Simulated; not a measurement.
# C3H5AlS: single points with varied inputs

Aim: run C3H5AlS under a spread of inputs, and see what each costs and gives.

Program: an electronic-structure code, Gaussian basis. Level of theory: the settings change from run to run. These are calculated values, not measurements.

## 1. The geometry

An earlier PBE0-D4 in a triple-zeta def2 set relaxation fixed the geometry.

SMILES `C=[C]1[S][Al]1[CH3]`, 10 atoms, charge 0, spin multiplicity 1.

Atoms are counted from 1 here; the program's logs count them from 0.

Bond lengths: C1–C2 1.324 Å, C1–H6 1.085 Å, C1–H7 1.087 Å, C2–S3 1.849 Å, C2–Al4 1.878 Å, S3–Al4 2.140 Å, Al4–C5 1.932 Å, C5–H8 1.092 Å, C5–H9 1.093 Å, C5–H10 1.093 Å. Angles: C2–C1–H6 119.9°, C2–C1–H7 122.9°, H6–C1–H7 117.1°, C1–C2–S3 126.7°, C1–C2–Al4 163.2°, S3–C2–Al4 70.1°, C2–S3–Al4 55.6°, C2–Al4–S3 54.3°, C2–Al4–C5 157.8°, S3–Al4–C5 147.9°, Al4–C5–H8 111.6°, Al4–C5–H9 110.2°, Al4–C5–H10 110.5°, H8–C5–H9 108.3°, H8–C5–H10 108.5°, H9–C5–H10 107.6°.

## 2. r2SCAN/aug-cc-pVDZ

This run has a grid of angular degree 11, D4 dispersion.

in.yaml reads:

```yaml
crystal:
  periodic: [false, false, false]
  atoms:
    - {symbol: C, position_ang: [-0.681337, -1.300946, -2.154486]}
    - {symbol: C, position_ang: [-0.232617, -0.961934, -0.955485]}
    - {symbol: S, position_ang: [0.491034, -2.094724, 0.314025]}
    - {symbol: Al, position_ang: [0.249294, 0.016123, 0.573729]}
    - {symbol: C, position_ang: [0.468414, 1.560850, 1.714041]}
    - {symbol: H, position_ang: [-1.086094, -0.541547, -2.816034]}
    - {symbol: H, position_ang: [-0.666872, -2.323130, -2.523433]}
    - {symbol: H, position_ang: [0.199361, 2.483777, 1.196688]}
    - {symbol: H, position_ang: [-0.162602, 1.468236, 2.601915]}
    - {symbol: H, position_ang: [1.504519, 1.642194, 2.051941]}
basis:
  gaussian: {orbitals: aug-cc-pVDZ, final_grid: {core_spheres: 5, valence_spheres: 4, degree: 11}}
hamiltonian: {xc: {name: r2SCAN}, dispersion: d4}
```

Started as:

```console
dft run in.yaml --threads 4 --pin off --events-out ev --progress --plain --max-ram 10444MiB
```

The log of the run:

```text
Functional definition: r2SCAN
  name "r2SCAN"
  cite "Furness, Kaplan, Ning, Perdew & Sun, J. Phys. Chem. Lett. 11, 8208 (2020) doi:10.1021/acs.jpclett.0c02405"
  cite "Furness, Kaplan, Ning, Perdew & Sun, J. Phys. Chem. Lett. 11, 9248 (2020) doi:10.1021/acs.jpclett.0c03077"
  parent r2scan
  parameter k0 = 0.174
  parameter k1 = 0.065
  parameter a1 = 4.9479
  exchange = r2scan_x(k0 = k0, k1 = k1, a1 = a1)
  correlation = r2scan_c
1666 factors; their error is unknown
mean field evaluation 1: about -20598.1693 eV, gradient 9.4e1 eV
mean field evaluation 2: about -20495.1881 eV, gradient 1.8e2 eV
mean field evaluation 4: about -20619.0055 eV, gradient 2.9e1 eV
mean field evaluation 8: about -20621.4373 eV, gradient 4.0e-1 eV
mean field evaluation 16: about -20621.3614 eV, gradient 4.8e-4 eV
mean field -20621.36144823 eV, -757.8210555616 hartree, gradient 3.0e-5 eV, S^2 0.000000; 0 other end points of the search recorded, 0 dependent functions left out
reference -20621.36148536 eV, -757.8210569262 hartree; 26, 26 occupied and 142, 142 virtual orbitals, 1666 factors
Total energy: -20621.41535729 eV, -757.8230366832 hartree
```

Run time: 2 s. Hardware: 4 threads of Arm Neoverse V2, shared host.

## 3. BLYP/6-31G

Set apart from the defaults: charge -1, multiplicity 2, a point charge of 2.00 e beside it, the search for lower states set to light.

in.yaml, as its differences from that of step 2:

```diff
@@ -14,3 +14,7 @@
 basis:
-  gaussian: {orbitals: aug-cc-pVDZ, final_grid: {core_spheres: 5, valence_spheres: 4, degree: 11}}
-hamiltonian: {xc: {name: r2SCAN}, dispersion: d4}
+  gaussian: {orbitals: 6-31G, point_charges: [{charge: 2.00, position_ang: [5.398, -0.884, -0.070]}]}
+total_charge: -1
+magnetization: {spin_polarized: true, initial_magnetization: 1}
+hamiltonian: {xc: {name: BLYP}}
+scf: {lower_state_search: light}
+output: {forces: true}
```

Launched as before.

The log of the run (excerpt; [...] marks lines left out):

```text
Functional definition: BLYP
  name "BLYP"
  cite "Becke, Phys. Rev. A 38, 3098 (1988) doi:10.1103/PhysRevA.38.3098"
  cite "Lee, Yang & Parr, Phys. Rev. B 37, 785 (1988) doi:10.1103/PhysRevB.37.785"
[...]
819 factors; integrals over basis functions are off by at most 2.5e-4 eV
[...]
mean field -20625.29630841 eV, -757.9656590062 hartree, gradient 6.4e-5 eV, S^2 0.750703; 1 other end points of the search recorded, 0 dependent functions left out
[...]
reference -20625.29667563 eV, -757.9656725013 hartree; 27, 26 occupied and 36, 37 virtual orbitals, 819 factors
Total energy: -20625.29667563 eV, -757.9656725013 hartree
Atom 0 at    -0.681337    -1.300946    -2.154486 Å, force    -0.216779    -0.203601    -0.712316 eV/Å
Atom 1 at    -0.232617    -0.961934    -0.955485 Å, force    -0.734807     0.988547    -0.854071 eV/Å
Atom 2 at     0.491034    -2.094724     0.314025 Å, force     0.958730    -4.365076     1.178688 eV/Å
Atom 3 at     0.249294     0.016123     0.573729 Å, force     2.572039     2.829499    -0.300606 eV/Å
Atom 4 at     0.468414     1.560850     1.714041 Å, force    -0.562205     0.217362     0.818243 eV/Å
Atom 5 at    -1.086094    -0.541547    -2.816034 Å, force    -0.239044     0.193011    -0.233203 eV/Å
Atom 6 at    -0.666872    -2.323130    -2.523433 Å, force     0.003600    -0.326732    -0.249224 eV/Å
Atom 7 at     0.199361     2.483777     1.196688 Å, force    -0.109054     0.328986    -0.242671 eV/Å
Atom 8 at    -0.162602     1.468236     2.601915 Å, force    -0.273997     0.238878     0.525338 eV/Å
Atom 9 at     1.504519     1.642194     2.051941 Å, force     0.190898    -0.043230    -0.018531 eV/Å
Dipole moment:    -1.214216     0.286223     0.104789 e Å
```

Wall time 1.4 s (4 threads of Arm Neoverse V2, shared host).

Largest force 4.622 eV/Å, ⟨S²⟩ 0.751.

## 4. wPBEh/def2-mTZVPP

This run has high accuracy, the search for lower states set to light.

in.yaml, as its differences from that of step 3:

```diff
@@ -14,7 +14,5 @@
 basis:
-  gaussian: {orbitals: 6-31G, point_charges: [{charge: 2.00, position_ang: [5.398, -0.884, -0.070]}]}
-total_charge: -1
-magnetization: {spin_polarized: true, initial_magnetization: 1}
-hamiltonian: {xc: {name: BLYP}}
+  gaussian: {orbitals: def2-mTZVPP}
+hamiltonian: {xc: {name: wPBEh}}
+accuracy: high
 scf: {lower_state_search: light}
-output: {forces: true}
```

The command is unchanged.

The log of the run (excerpt; [...] marks lines left out):

```text
Functional definition: wPBEh
  name "wPBEh"
  cite "Heyd, Scuseria & Ernzerhof, J. Chem. Phys. 118, 8207 (2003) doi:10.1063/1.1564060"
  cite "Krukau, Vydrov, Izmaylov & Scuseria, J. Chem. Phys. 125, 224106 (2006) doi:10.1063/1.2404663"
  cite "Heyd & Scuseria, J. Chem. Phys. 120, 7274 (2004) doi:10.1063/1.1668634"
  cite "Ernzerhof & Perdew, J. Chem. Phys. 109, 3313 (1998) doi:10.1063/1.476928"
  cite "Perdew, Burke & Ernzerhof, Phys. Rev. Lett. 77, 3865 (1996) doi:10.1103/PhysRevLett.77.3865"
  parent pbe
[...]
2799 factors; integrals over basis functions are off by at most 2.3e-8 eV
124 factors; integrals over basis functions are off by at most 1.9e-9 eV
[...]
mean field -20616.03397718 eV, -757.6252746118 hartree, gradient 9.2e-8 eV, S^2 0.000000; 0 other end points of the search recorded, 0 dependent functions left out
reference -20616.03398121 eV, -757.6252747598 hartree; 26, 26 occupied and 105, 105 virtual orbitals, 2799 factors
Total energy: -20616.03398121 eV, -757.6252747598 hartree
```

It took 4.7 s on 4 threads of Arm Neoverse V2, shared host; peak memory 0.61 GiB.

## 5. SPW92/cc-pVDZ

Set apart from the defaults: the search for lower states set to off.

in.yaml, as its differences from that of step 4:

```diff
@@ -14,5 +14,5 @@
 basis:
-  gaussian: {orbitals: def2-mTZVPP}
-hamiltonian: {xc: {name: wPBEh}}
-accuracy: high
-scf: {lower_state_search: light}
+  gaussian: {orbitals: cc-pVDZ}
+hamiltonian: {xc: {name: SPW92}}
+scf: {lower_state_search: off}
+output: {forces: true}
```

Same command.

The log of the run (excerpt; [...] marks lines left out):

```text
Functional definition: SPW92
  name "SPW92"
  cite "Dirac, Proc. Camb. Phil. Soc. 26, 376 (1930) doi:10.1017/S0305004100016108"
  cite "Slater, Phys. Rev. 81, 385 (1951) doi:10.1103/PhysRev.81.385"
  cite "Perdew & Wang, Phys. Rev. B 45, 13244 (1992) doi:10.1103/PhysRevB.45.13244"
[...]
1334 factors; their error is unknown
[...]
mean field -20528.16933541 eV, -754.3963085834 hartree, gradient 8.9e-6 eV, S^2 0.000000; 0 other end points of the search recorded, 0 dependent functions left out
[...]
reference -20528.16937575 eV, -754.3963100657 hartree; 26, 26 occupied and 77, 77 virtual orbitals, 1334 factors
Total energy: -20528.16937575 eV, -754.3963100657 hartree
Atom 0 at    -0.681337    -1.300946    -2.154486 Å, force    -0.013977     0.008170    -0.029652 eV/Å
Atom 1 at    -0.232617    -0.961934    -0.955485 Å, force     0.097156     0.130209     0.281844 eV/Å
Atom 2 at     0.491034    -2.094724     0.314025 Å, force     0.143489    -0.641490     0.088183 eV/Å
Atom 3 at     0.249294     0.016123     0.573729 Å, force    -0.024359     0.654545     0.204505 eV/Å
Atom 4 at     0.468414     1.560850     1.714041 Å, force    -0.047865    -0.416356    -0.308840 eV/Å
Atom 5 at    -1.086094    -0.541547    -2.816034 Å, force    -0.248750     0.490151    -0.395242 eV/Å
Atom 6 at    -0.666872    -2.323130    -2.523433 Å, force     0.024696    -0.658504    -0.202820 eV/Å
Atom 7 at     0.199361     2.483777     1.196688 Å, force    -0.166217     0.501446    -0.336050 eV/Å
Atom 8 at    -0.162602     1.468236     2.601915 Å, force    -0.361831    -0.085338     0.504801 eV/Å
Atom 9 at     1.504519     1.642194     2.051941 Å, force     0.597658     0.017168     0.193271 eV/Å
Dipole moment:     0.020904     0.613757     0.294507 e Å
Checks for a lower state left out: stability, starts, cluster_reference, orbital_swaps, neighbouring_geometries, increment
```

Wall time 0.55 s (4 threads of Arm Neoverse V2, shared host).

Largest force 0.689 eV/Å, dipole 3.27 D.

## 6. r2SCAN0/aug-pcseg-2

Options: charge +1, multiplicity 2, atoms shaken by 0.15 Å, density fitting with def2-universal-jkfit, a grid of angular degree 23, high accuracy.

in.yaml reads:

```yaml
crystal:
  periodic: [false, false, false]
  atoms:
    - {symbol: C, position_ang: [-0.582619, -1.420103, -2.049601]}
    - {symbol: C, position_ang: [0.009840, -1.181559, -0.909865]}
    - {symbol: S, position_ang: [0.266080, -1.985819, 0.432915]}
    - {symbol: Al, position_ang: [0.224463, -0.341793, 0.835621]}
    - {symbol: C, position_ang: [0.228579, 1.786181, 1.564674]}
    - {symbol: H, position_ang: [-0.949836, -0.769572, -2.802918]}
    - {symbol: H, position_ang: [-0.650370, -2.452072, -2.685711]}
    - {symbol: H, position_ang: [0.205533, 2.498651, 1.281888]}
    - {symbol: H, position_ang: [0.037063, 1.391571, 2.391853]}
    - {symbol: H, position_ang: [1.385453, 1.649539, 2.297229]}
basis:
  gaussian: {orbitals: aug-pcseg-2, fitting: {mean_field: def2-universal-jkfit}, final_grid: {core_spheres: 8, valence_spheres: 7, degree: 23}}
total_charge: 1
magnetization: {spin_polarized: true, initial_magnetization: 1}
hamiltonian: {xc: {name: r2SCAN0}}
accuracy: high
output: {forces: true}
```

Launched as before.

The log of the run (excerpt; [...] marks lines left out):

```text
Functional definition: r2SCAN0
  name "r2SCAN0"
  cite "Bursch, Neugebauer, Ehlert & Grimme, J. Chem. Phys. 156, 134105 (2022) doi:10.1063/5.0086040"
  cite "Furness, Kaplan, Ning, Perdew & Sun, J. Phys. Chem. Lett. 11, 8208 (2020) doi:10.1021/acs.jpclett.0c02405"
  cite "Furness, Kaplan, Ning, Perdew & Sun, J. Phys. Chem. Lett. 11, 9248 (2020) doi:10.1021/acs.jpclett.0c03077"
  parent r2scan
[...]
571 factors; integrals over basis functions are off by at most 1.3e0 eV
[...]
mean field -20603.27012448 eV, -757.1562116764 hartree, gradient 7.0e-8 eV, S^2 0.768603; 2 other end points of the search recorded, 0 dependent functions left out
[...]
reference -20603.27013069 eV, -757.1562119047 hartree; 26, 25 occupied and 327, 328 virtual orbitals, 571 factors
Total energy: -20603.27013069 eV, -757.1562119047 hartree
Atom 0 at    -0.582619    -1.420103    -2.049601 Å, force     0.527123    -2.430898    -2.216216 eV/Å
Atom 1 at     0.009840    -1.181559    -0.909865 Å, force    -2.313602     0.876014    -5.342475 eV/Å
Atom 2 at     0.266080    -1.985819     0.432915 Å, force     1.586922   -20.396558     0.090742 eV/Å
Atom 3 at     0.224463    -0.341793     0.835621 Å, force     0.057681    21.917103     4.954831 eV/Å
Atom 4 at     0.228579     1.786181     1.564674 Å, force     7.786879   -30.210012     7.425443 eV/Å
Atom 5 at    -0.949836    -0.769572    -2.802918 Å, force    -0.211283     1.462493     0.120373 eV/Å
Atom 6 at    -0.650370    -2.452072    -2.685711 Å, force     0.546561     1.792260     2.390020 eV/Å
Atom 7 at     0.205533     2.498651     1.281888 Å, force    -1.652850    27.883577   -11.506292 eV/Å
Atom 8 at     0.037063     1.391571     2.391853 Å, force    -4.432486    -1.610613     7.195133 eV/Å
Atom 9 at     1.385453     1.649539     2.297229 Å, force    -1.894945     0.716634    -3.111560 eV/Å
Dipole moment:    -0.092113    -0.026684     0.098711 e Å
```

Run time: 28 s. Hardware: 4 threads of Arm Neoverse V2, shared host; peak memory 0.84 GiB.

Largest force 32.069 eV/Å, ⟨S²⟩ 0.769.

(Continued in part 2 of 2.)
